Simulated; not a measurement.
# KLuS2: how the settings move a single-point run

Question: which choices in the input matter for KLuS2?

Computed with an electronic-structure code (reference: DFT, PBE, all-electron LAPW, scalar-relativistic, unless a step's input says otherwise).

**1. The starting structure**

The structure is trigonal, space group R-3m (No. 166). The conventional cell has a = 3.949 Å, b = 3.949 Å, c = 21.871 Å, α = 90.00°, β = 90.00°, γ = 120.00°. Around K (site symmetry -3m) lie 6 S at 3.15 Å. Around Lu (site symmetry -3m) lie 6 S at 2.71 Å. S (site symmetry 3m) has 3 Lu at 2.71 Å and 3 K at 3.15 Å as nearest neighbours.

Coordinates:

```cif
data_structure
_symmetry_space_group_name_H-M 'R-3m:H'
_symmetry_Int_Tables_number 166
_cell_length_a 3.9490
_cell_length_b 3.9490
_cell_length_c 21.8710
_cell_angle_alpha 90.000
_cell_angle_beta 90.000
_cell_angle_gamma 120.000
_cell_volume 295.38
loop_
_atom_site_label
_atom_site_type_symbol
_atom_site_symmetry_multiplicity
_atom_site_Wyckoff_symbol
_atom_site_fract_x
_atom_site_fract_y
_atom_site_fract_z
_atom_site_occupancy
K1 K 3 a 0.00000 0.00000 0.00000 1
Lu1 Lu 3 b 0.33333 0.66667 0.16667 1
S1 S 6 c 0.00000 0.00000 0.23369 1
```

**2. The reference run**

input.yaml

```yaml
crystal:
  lattice:
    - [1.9745012299, 1.1399788166, 7.29033]
    - [-1.9745012299, 1.1399788166, 7.29033]
    - [0.0, -2.2799576331, 7.29033]
  atoms:
    - { symbol: K, position: [0.0, 0.0, 0.0] }
    - { symbol: Lu, position: [0.5, 0.5, 0.5] }
    - { symbol: S, position: [0.23369, 0.23369, 0.23369] }
    - { symbol: S, position: [0.76631, 0.76631, 0.76631] }
kpoints:
  mp_grid: { grid: [7, 7, 7] }
  band_path:
    path:
      - [0.0, 0.0, 0.0]
      - [0.5, 0.5, 0.5]
      - [0.8170325705, 0.1829674295, 0.5]
      - [0.5, -0.1829674295, 0.1829674295]
      - [0.5, 0.0, 0.0]
      - [0.0, 0.0, 0.0]
      - [0.3414837148, -0.3414837148, 0.0]
      - [0.6585162853, 0.0, 0.3414837148]
      - [0.5, 0.0, 0.5]
    npoints: 14
scf:
  occupations: { method: fermi_dirac, width: 0.01 }
hamiltonian:
  xc: pbe
  pseudopotentials: { kind: all_electron, lapw: { basis_error: 0.001 } }
output:
  forces: true
  stress: true
  eigenvalues: true
  populations: true
  dos: { projected: true, de: 0.2, e_range: [-14, 8] }
```

On the command line:

```bash
$ dft run input.yaml --threads 1 --pin off --max-ram 4096MiB --backend cpu --events-out ev --progress --plain --runs-dir out
```

The main lines of its log:

```text
[...]
Basis set: ecut = 222.45861754959367 eV, 755 PW (Γ), FFT grids on a1−a3, a2−a3, a3, exchange–correlation at level 2
[...]
k-points: 44 of 343
[...]
SCF iter   1: F=—  HF=-434361.485998 eV  |F-HF|=—  |Δ(HF+E_count)|=         —  Δρ=3.86e-2  dr2=3.02e0  ethr=4.19e-3  ⟨swp⟩=2.0  Hψ=12617  notcnv=0
preconditioner: auto → Resta (q_TF=auto, 2.590 Å⁻¹)  ε∞=4.2  [insulator: Δε(μ)=3.284 eV  Ē_g=13.509 eV  σ=0.010 eV  W_gap=1.00  n_scr=30 (ndim 8)  ℏωp=24.3 eV  f_vac=0.061  D(μ)=0.00/eV (n_scr^D=0)  ε∞_Penn≈4.2]
SCF iter   2: F=—  HF=-434360.537380 eV  |F-HF|=—  |Δ(HF+E_count)|=   9.49e-1  Δρ=1.63e-2  dr2=5.66e-1  ethr=4.19e-3  ⟨swp⟩=2.6  Hψ=6125  notcnv=0
[...]
SCF iter   9: F=—  HF=-434360.449542 eV  |F-HF|=—  |Δ(HF+E_count)|=   8.36e-7  Δρ=9.19e-6  dr2=1.48e-7  ethr=2.08e-9  ⟨swp⟩=3.0  Hψ=6228  notcnv=0
SCF iter  10: F=-434360.449542 eV  HF=-434360.449542 eV  |F-HF|=1.34e-9  |Δ(HF+E_count)|=   1.27e-7  Δρ=3.19e-6  dr2=1.93e-8  ethr=2.06e-10  ⟨swp⟩=3.0  Hψ=6215  notcnv=0
[...]
SCF converged after 10 iterations
Free energy (F): -434360.449542 eV
[...]
E sigma→0 (E₀):  -434360.449542 eV
Fermi energy:    9.074643 eV
[...]
  P = ⅓ Tr σ = 0.8732 GPa (8.732 kbar)
[...]
```

Wall time 69 s (1 thread of Arm Neoverse V2, shared host); peak memory 0.54 GiB.

**3. Changing settings: mixing.algorithm anderson, mixing.beta 0.7**

Changes to input.yaml since step 2:

```diff
@@ -26,2 +26,3 @@
   occupations: { method: fermi_dirac, width: 0.01 }
+  mixing: { algorithm: anderson, beta: 0.7 }
 hamiltonian:
@@ -34,2 +35 @@
   populations: true
-  dos: { projected: true, de: 0.2, e_range: [-14, 8] }
```

On the command line:

```bash
$ dft run input.yaml --threads 1 --pin off --max-ram 4096MiB --backend cpu --events-out ev --progress --plain --runs-dir out
```

The program printed:

```text
K: projections on atomic orbitals take those of the free atom 1s2 2s2 2p6 3s2 3p6 4s1, of charge +0.00 (hamiltonian.pseudopotentials.projection_atoms)
Lu: projections on atomic orbitals take those of the free atom 1s2 2s2 2p6 3s2 3p6 3d10 4s2 4p6 4d10 4f14 5s2 5p6 5d1 6s2, of charge +0.00 (hamiltonian.pseudopotentials.projection_atoms)
S: projections on atomic orbitals take those of the free atom 1s2 2s2 2p6 3s2 3p4, of charge +0.00 (hamiltonian.pseudopotentials.projection_atoms)
LAPW: plane waves up to 7.641 Å⁻¹, error target 1.0e-3 eV per atom; small_component_spin mean_spin; S in spheres of 1.153 Å, 14 of its electrons in bands, Dirac shells []; K in spheres of 1.557 Å, 9 of its electrons in bands, Dirac shells []; Lu in spheres of 1.557 Å, 35 of its electrons in bands, Dirac shells []
Engine: dft
Pseudopotentials: kind: all_electron
Pseudopotential: K, LAPW, valence charge 9, Koelling and Harmon's equation, gaussian nucleus
Pseudopotential: Lu, LAPW, valence charge 35, Koelling and Harmon's equation, gaussian nucleus
Pseudopotential: S, LAPW, valence charge 14, Koelling and Harmon's equation, gaussian nucleus
Functional definition: PBE
  parameter kappa = 0.804
  parameter beta = 0.06672455060314922
  exchange = pbe_x(kappa = kappa, mu = beta*pi^2/3)
  correlation = pbe_c(beta = beta)
Crystal: 4 atoms, lattice volume = 98.458 Å³
Basis set: ecut = 222.45861754959367 eV, 755 PW (Γ), FFT grids on a1−a3, a2−a3, a3, exchange–correlation at level 2
Bands: 44, of which v1, the nominal top of the filled ones, is band 36 counted from 1 (35 counted from 0)
Symmetry: 12 space group operations
Space group: R-3m (ITA 166), of the structure as read, at distance tolerance 4.6e-5 Å
k-points: 44 of 343
Non-local potential: K, projectors of the file, none
Non-local potential: Lu, projectors of the file, none
Non-local potential: S, projectors of the file, none
Initial density: superposition of atomic densities (chi_scale 0.1, normalization cell, long waves kept (reshape's long-wave potential 0.05 eV rms))
Initial wavefunctions: plane waves of lowest kinetic energy (no species holds an atomic orbital)
Functional: x = pbe(κ = 0.804, μ = 0.2195149727645171), c = pbe(β = 0.06672455060314922)
iter 1 solved again at ethr=4.19e-3 eV; its pass at ethr=1.00e-1 eV (dr2=3.02e0 eV) is discarded
SCF iter   1: F=—  HF=-434361.485998 eV  |F-HF|=—  |Δ(HF+E_count)|=         —  Δρ=3.86e-2  dr2=3.02e0  ethr=4.19e-3  ⟨swp⟩=2.0  Hψ=12617  notcnv=0
preconditioner: auto → Resta (q_TF=auto, 2.590 Å⁻¹)  ε∞=4.2  [insulator: Δε(μ)=3.284 eV  Ē_g=13.509 eV  σ=0.010 eV  W_gap=1.00  n_scr=30 (ndim 8)  ℏωp=24.3 eV  f_vac=0.061  D(μ)=0.00/eV (n_scr^D=0)  ε∞_Penn≈4.2]
iter 2 solved again at ethr=3.07e-4 eV; its pass at ethr=4.19e-3 eV (dr2=2.21e-1 eV) is discarded
SCF iter   2: F=—  HF=-434360.547143 eV  |F-HF|=—  |Δ(HF+E_count)|=   9.39e-1  Δρ=1.05e-2  dr2=2.21e-1  ethr=3.07e-4  ⟨swp⟩=2.0  Hψ=10604  notcnv=0  κ⁻¹=1.0e0(r=1)
SCF iter   3: F=—  HF=-434360.575731 eV  |F-HF|=—  |Δ(HF+E_count)|=   2.86e-2  Δρ=8.60e-3  dr2=1.56e-1  ethr=3.07e-4  ⟨swp⟩=3.0  Hψ=6575  notcnv=0  κ⁻¹=6.6e-1(r=2)
SCF iter   4: F=—  HF=-434360.456199 eV  |F-HF|=—  |Δ(HF+E_count)|=   1.20e-1  Δρ=4.90e-3  dr2=5.29e-2  ethr=2.17e-4  ⟨swp⟩=2.2  Hψ=6168  notcnv=0  κ⁻¹=5.4e-2(r=3)
SCF iter   5: F=—  HF=-434360.447388 eV  |F-HF|=—  |Δ(HF+E_count)|=         —  Δρ=1.18e-3  dr2=1.58e-3  ethr=7.34e-5  ⟨swp⟩=3.0  Hψ=6477  notcnv=0  κ⁻¹=5.4e-2(r=3)
the basis was enlarged: its passes take 550.3 KiB over the memory plan, 1 of 1 planned eigensolver slots
SCF iter   6: F=—  HF=-434360.448871 eV  |F-HF|=—  |Δ(HF+E_count)|=   1.48e-3  Δρ=5.68e-4  dr2=4.22e-4  ethr=2.19e-6  ⟨swp⟩=3.0  Hψ=6407  notcnv=0  κ⁻¹=9.3e-5(r=4)
SCF iter   7: F=—  HF=-434360.449490 eV  |F-HF|=—  |Δ(HF+E_count)|=   6.19e-4  Δρ=1.21e-4  dr2=2.42e-5  ethr=5.86e-7  ⟨swp⟩=3.0  Hψ=6530  notcnv=0  κ⁻¹=2.2e-6(r=5)
SCF iter   8: F=—  HF=-434360.449539 eV  |F-HF|=—  |Δ(HF+E_count)|=   4.95e-5  Δρ=3.12e-5  dr2=2.04e-6  ethr=3.36e-8  ⟨swp⟩=3.0  Hψ=6414  notcnv=0  κ⁻¹=3.9e-7(r=6)
SCF iter   9: F=—  HF=-434360.449542 eV  |F-HF|=—  |Δ(HF+E_count)|=   2.72e-6  Δρ=1.18e-5  dr2=2.57e-7  ethr=2.83e-9  ⟨swp⟩=3.0  Hψ=6194  notcnv=0  κ⁻¹=5.0e-8(r=7)
SCF iter  10: F=-434360.449542 eV  HF=-434360.449542 eV  |F-HF|=1.79e-8  |Δ(HF+E_count)|=   2.89e-7  Δρ=3.59e-6  dr2=1.98e-8  ethr=3.57e-10  ⟨swp⟩=3.0  Hψ=6235  notcnv=0
SCF 1 converged in 10 iterations: F = -434360.449542 eV  dr2 = 1.98e-8
NSCF: frozen V_eff on 113 k-points
SCF converged after 10 iterations
Stability not checked: this state was not tested for a lower state beside it, because the mixer in use, unlike msr1, does not test its closes by its own steps (another_mixer; see scf.mixing.algorithm and scf.lower_state_search)
Free energy (F): -434360.449542 eV
Harris-Foulkes:  -434360.449542 eV  (|F-HF|=1.79e-8)
Internal energy: -434360.449542 eV  (E = F + TS)
E sigma→0 (E₀):  -434360.449542 eV
Fermi energy:    9.074643 eV
--- Per-component energies (eV) ---
  E_band       = -4398.611974
  E_kinetic    = 477833.952730
  E_xc         = -10518.802256
  E_electrostatic = -901675.600016  (all electrons and nuclei)
  E_smearing   = -0.000000  (= −TS)
  E_closure    = 0.000000  (closes the sum)
  E_atoms      = -434339.312345  (free atoms, spherical and without spin; not in F)
  Σ components = -434360.449542   (vs F -434360.449542, Δ=0.00e0)
  Basis errors (estimates in eV, not in F): energy 3.4e-4 per atom: plane waves 3.0e-4 (1.7e-4 summed), levels above the bands 5.1e-272, relativity 8.6e-8, radial functions 4.2e-5, core shells 9.6e-7; eigenvalues (radial functions only) 9.1e-6; not estimated: angular momenta, meshes, grids; target (lapw.basis_error) 1.0e-3; muffin-tin radii S 1.153 Å, K 1.557 Å, Lu 1.557 Å
--- Forces (eV/Å), atoms counted from 1 ---
  atom   1  K     -0.00000000     0.00000000     0.00000000
  atom   2  Lu    -0.00000000     0.00000000    -0.00000000
  atom   3  S     -0.00000000    -0.00000000    -0.04598379
  atom   4  S      0.00000000     0.00000000     0.04598379
  max |Σ_I F_I| component: 7.06e-31 eV/Å
--- Stress (GPa, compression-positive) ---
        0.881711       0.000000      -0.000000
        0.000000       0.881711      -0.000000
       -0.000000      -0.000000       0.856422
  P = ⅓ Tr σ = 0.8733 GPa (8.733 kbar)
--- Band table (eV; the first three rows and the last of 44) ---
  k-point 0: bands = ["-195.7974", "-195.7974", "-177.7872", "-177.7822", "-177.7822", "-177.7686", "-177.7686", "-140.5653", "-140.5653", "-140.5653", "-140.5653", "-140.5637", "-140.5637", "-47.0820", "-21.1600", "-17.8227", "-17.7161", "-17.7161", "-4.8727", "-4.5836", "-4.5836", "-3.8631", "-2.6485", "4.1381", "4.1381", "4.1511", "4.1777", "4.1968", "4.1968", "4.2261", "4.5633", "6.2100", "6.2100", "7.5807", "7.9081", "7.9081", "11.5315", "11.6439", "11.6439", "11.6768", "13.4861", "13.6373", "13.6373", "14.7799"]
  k-point 1: bands = ["-195.7974", "-195.7974", "-177.7872", "-177.7822", "-177.7822", "-177.7686", "-177.7686", "-140.5653", "-140.5653", "-140.5653", "-140.5653", "-140.5637", "-140.5637", "-47.0815", "-21.1548", "-17.8175", "-17.7407", "-17.7214", "-4.8360", "-4.6780", "-4.5967", "-3.6714", "-2.7065", "4.1344", "4.1445", "4.1584", "4.1796", "4.1806", "4.1960", "4.2158", "4.8000", "5.9461", "6.2754", "7.0385", "7.6086", "7.6517", "11.3774", "11.8870", "12.0788", "12.4644", "13.2289", "13.7456", "14.3883", "15.0051"]
  k-point 2: bands = ["-195.7974", "-195.7974", "-177.7872", "-177.7822", "-177.7822", "-177.7686", "-177.7686", "-140.5653", "-140.5653", "-140.5653", "-140.5653", "-140.5637", "-140.5637", "-47.0802", "-21.1430", "-17.8070", "-17.7944", "-17.7335", "-4.8516", "-4.7355", "-4.6259", "-3.2885", "-2.8129", "4.1346", "4.1566", "4.1569", "4.1808", "4.1882", "4.1945", "4.1991", "5.0894", "5.5880", "6.0162", "6.3901", "7.2277", "7.3371", "10.9292", "12.6816", "12.8858", "13.0369", "13.7912", "14.1323", "14.1989", "15.0401"]
  k-point 43: bands = ["-195.7974", "-195.7974", "-177.7872", "-177.7822", "-177.7822", "-177.7686", "-177.7686", "-140.5653", "-140.5653", "-140.5653", "-140.5653", "-140.5637", "-140.5637", "-47.0815", "-21.1548", "-17.8174", "-17.7407", "-17.7214", "-4.9148", "-4.6659", "-4.5967", "-3.3788", "-2.9513", "4.1328", "4.1440", "4.1443", "4.1797", "4.1855", "4.1959", "4.2159", "5.1246", "5.7389", "6.3070", "7.1226", "7.2249", "7.5913", "11.2370", "12.1028", "12.2257", "12.7921", "13.5682", "14.0312", "14.0984", "14.8474"]
--- Löwdin populations: 4 sites ---
  site symbol       q [e]
     0      K     18.2518
     1     Lu     70.3746
     2      S     16.6223
     3      S     16.6223
  spilling = 0.001057 (of n_electrons = 122.000000)
```

Run time: 69 s. Hardware: 1 thread of Arm Neoverse V2, shared host; peak memory 0.54 GiB.

Energy and cycle count are those of the reference, so the change (mixing) left the result and the number of cycles as they were.

[end of part 1 of 2]
